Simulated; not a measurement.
# The series with 38 electrons, Sr to Ds⁷²⁺

An exercise on one series of results from a longer session: the logs are not shown, and one member is left open.

Program: a radial shooting solver on a logarithmic mesh, Libxc functionals. Level of theory: Dirac Kohn-Sham, PBE, spin-unpolarised, spherical densities, finite nucleus; open shells are shared between the two j in proportion to 2j + 1. These are calculated values, not measurements, unless marked.

**What is computed**

```
electrons     : 38
ions          : Sr, Pd⁸⁺, Xe¹⁶⁺, Sm²⁴⁺, Yb³²⁺, Pt⁴⁰⁺, Rn⁴⁸⁺, Pu⁵⁶⁺, No⁶⁴⁺, Ds⁷²⁺
configuration : NIST ground configuration of each
```

Set-up of the first run:

The run's settings:

```text
Z 38
configuration [Kr] 5s2
relativity Dirac
functional pbe,pbe
spin unpolarised
j_filling average
nucleus finite rms 4.224 fm
c 137.035999084
```

Among the steps run: Sr, [Kr] 5s2; Pd⁸⁺, [Kr] 4d2; Xe¹⁶⁺, [Kr] 4d2; Sm²⁴⁺, [Kr] 4d2; Yb³²⁺, [Kr] 4d2; Pt⁴⁰⁺, [Kr] 4d2; Rn⁴⁸⁺, [Kr] 4d2; Pu⁵⁶⁺, [Kr] 4d2; No⁶⁴⁺, [Kr] 4d2; Ds⁷²⁺, [Kr] 4d2.

One table of the session follows, with a row left open; its other results are not shown here.

```
  ion  E (hartree)  ε(3d5/2) (eV)  ε(4s1/2) (eV)  ε(4p1/2) (eV)  ε(4p3/2) (eV)
   Sr  -3179.76593        -127.21        -40.883        -23.603        -22.443
 Pd⁸⁺            ?              ?              ?              ?              ?
Xe¹⁶⁺  -7353.86578        -1026.0        -537.63        -487.54        -472.47
Sm²⁴⁺  -10175.7502        -1778.3        -978.47        -910.30        -876.23
Yb³²⁺  -13525.5165        -2724.4        -1549.2        -1461.8        -1394.4
Pt⁴⁰⁺  -17444.5876        -3863.5        -2258.4        -2150.1        -2028.2
Rn⁴⁸⁺  -21988.4566        -5195.0        -3118.1        -2987.3        -2779.4
Pu⁵⁶⁺  -27233.9770        -6719.0        -4145.2        -3989.9        -3650.5
No⁶⁴⁺  -33291.6322        -8435.2        -5363.6        -5182.3        -4644.3
Ds⁷²⁺  -40318.9986       -10343.1        -6807.1        -6601.0        -5764.2
```

Estimate the missing values for Pd⁸⁺.

**Answer.** E (hartree): -5029.08823; ε(3d5/2) (eV): -470.09; ε(4s1/2) (eV): -221.86; ε(4p1/2) (eV): -188.87; ε(4p3/2) (eV): -183.59. In the column «E (hartree)» it lies between Xe¹⁶⁺ (-7353.86578) and Sr (-3179.76593).

Time and hardware: 10 timed runs behind this needed 0.11 to 0.12 s of wall time each (median 0.11 s), on one thread (processor not recorded).
